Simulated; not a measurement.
# Ionisation of S: one atom, several choices of exchange strength α

Aim: the ionisation energy of S ([Ne] 3s2 3p4) to S⁺ ([Ne] 3s2 3p3) for each choice of exchange strength α, and which comes nearest the tabulated value.

The numbers are computed with a radial shooting solver on a logarithmic mesh, Libxc functionals (scalar-relativistic Kohn-Sham, spin-unpolarised, spherical densities, point nucleus), except any that are marked as measured or tabulated.

### Step 1. What is computed

```
element       : sulfur (Z = 16)
charge        : 0
electrons     : 16
configuration : [Ne] 3s2 3p4
ion           : S⁺, [Ne] 3s2 3p3
choices       : α = 0.667; α = 0.758; α = 0.759; α = 0.943; α = 1.018
```

Outer shells as boxes (Hund's rule):

S
```
[Ne] core
3s [↑↓]
3p [↑↓][↑ ][↑ ]
```

S⁺
```
[Ne] core
3s [↑↓]
3p [↑ ][↑ ][↑ ]
```

### Step 2. α = 0.667: S

The run's settings:

```text
Z 16
configuration [Ne] 3s2 3p4
relativity scalar-relativistic
functional xalpha 0.667
spin unpolarised
nucleus point
c 137.035999084
```

### Step 3. α = 0.667: S⁺

The run's settings:

```text
Z 16
configuration [Ne] 3s2 3p3
relativity scalar-relativistic
functional xalpha 0.667
spin unpolarised
nucleus point
c 137.035999084
```

### Step 4. α = 0.758: S

The run's settings:

```text
Z 16
configuration [Ne] 3s2 3p4
relativity scalar-relativistic
functional xalpha 0.758
spin unpolarised
nucleus point
c 137.035999084
```

### Step 5. α = 0.758: S⁺

The run's settings:

```text
Z 16
configuration [Ne] 3s2 3p3
relativity scalar-relativistic
functional xalpha 0.758
spin unpolarised
nucleus point
c 137.035999084
```

### Step 6. α = 0.759: S

The run's settings:

```text
Z 16
configuration [Ne] 3s2 3p4
relativity scalar-relativistic
functional xalpha 0.759
spin unpolarised
nucleus point
c 137.035999084
```

### Step 7. α = 0.759: S⁺

The run's settings:

```text
Z 16
configuration [Ne] 3s2 3p3
relativity scalar-relativistic
functional xalpha 0.759
spin unpolarised
nucleus point
c 137.035999084
```

### Step 8. α = 0.943: S

The run's settings:

```text
Z 16
configuration [Ne] 3s2 3p4
relativity scalar-relativistic
functional xalpha 0.943
spin unpolarised
nucleus point
c 137.035999084
```

### Step 9. α = 0.943: S⁺

The run's settings:

```text
Z 16
configuration [Ne] 3s2 3p3
relativity scalar-relativistic
functional xalpha 0.943
spin unpolarised
nucleus point
c 137.035999084
```

### Step 10. α = 1.018: S

The run's settings:

```text
Z 16
configuration [Ne] 3s2 3p4
relativity scalar-relativistic
functional xalpha 1.018
spin unpolarised
nucleus point
c 137.035999084
```

### Step 11. α = 1.018: S⁺

The run's settings:

```text
Z 16
configuration [Ne] 3s2 3p3
relativity scalar-relativistic
functional xalpha 1.018
spin unpolarised
nucleus point
c 137.035999084
```

Q: Predict the outcome of this session. Wanted: for each run, exchange strength α; E(S); Δ-SCF; −ε(HOMO); <r> HOMO; error.

**Answer**, as computed:

| exchange strength α | E(S) (hartree) | Δ-SCF (eV) | −ε(HOMO) (eV) | <r> HOMO (bohr) | error (eV) |
| --- | --- | --- | --- | --- | --- |
| α = 0.667 | -396.61363 | 10.622 | 5.947 | 2.103 | +0.26 |
| α = 0.758 | -399.75706 | 11.644 | 6.840 | 2.049 | +1.28 |
| α = 0.759 | -399.79172 | 11.656 | 6.850 | 2.048 | +1.30 |
| α = 0.943 | -406.21280 | 13.854 | 8.805 | 1.949 | +3.49 |
| α = 1.018 | -408.85484 | 14.798 | 9.657 | 1.912 | +4.44 |

What this shows: The NIST Atomic Spectra Database lists 10.360 eV (measured). The smallest miss is that of α = 0.667 (+0.26 eV), the largest that of α = 1.018 (+4.44 eV). The ionisation energies span 4.18 eV, the total energies of S 333 eV: most of the change in the total cancels in the difference. α = 2/3 is LDA exchange; there is no correlation term. The central value is not crossed in this range. Spin polarisation and multiplet splitting are left out, so open shells lie too high by an amount that depends on their filling.

**Sources of the measured values.**

NIST Atomic Spectra Database reports: ionisation energy of S 10.36 eV.

Cost: 10 timed runs behind this took 0.05 s of wall time each, on one thread (processor not recorded).
